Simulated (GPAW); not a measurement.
Crystal: InAs.

```
In As
1.0
     4.31140    0.00000    0.00000
    -2.15570    3.73378    0.00000
     0.00000    0.00000    7.08879
In As
2 2
Cartesian
  0.0000 2.4892 0.0042
  2.1557 1.2446 3.5486
  0.0000 2.4892 2.6577
  2.1557 1.2446 6.2021
```

Measurements of this composition are mostly on another form, of space group No. 216.

* Program: GPAW 26.7.0
* Task: relaxation of cell and atoms
* Functional: M06-L
* Dispersion: D4
* Potentials or basis: GPAW PAW data sets (gpaw-data 1.2.1)
* Cutoff: 600 eV
* Basis: pw
* k mesh: 5 × 5 × 3
* Occupations: fermi-dirac, width 0.05 eV
* Spin: no spin polarisation

At the start: pressure 1.4 GPa; volume 28.53 Å³/atom.

Task: Where does the relaxation end?

Result: Over 7 steps the energy falls by 4.0 meV/atom and the volume is 29.45 Å³/atom (+3.2 %); space group P6_3mc (No. 186, to 0.05 Å).

Step by step:
```csv
step,energy change (eV),largest force (eV/Å),pressure (GPa),volume (Å³)
1,0.0000,0.0367,1.45,114.11
2,-0.0020,0.0318,1.34,114.33
3,-0.0055,0.0228,1.14,114.76
4,-0.0096,0.0115,0.87,115.37
5,-0.0131,0.0013,0.55,116.11
6,-0.0155,0.0101,0.19,116.95
7,-0.0161,0.0117,-0.17,117.82
```

Final structure:
```xyz
4
Lattice="4.3561 0.0000 0.0000 -2.1780 3.7725 0.0000 0.0000 0.0000 7.1694" Properties=species:S:1:pos:R:3 pbc="T T T"
In    0.0000    2.5150    0.0086
In    2.1780    1.2575    3.5933
As    0.0000    2.5150    2.6838
As    2.1780    1.2575    6.2686
```

The M06-L+D4 cell relaxation behind this (4 atoms in its input) took 18 min of wall time on one thread of Arm Neoverse V2. The host was shared with other jobs, which can slow a run.
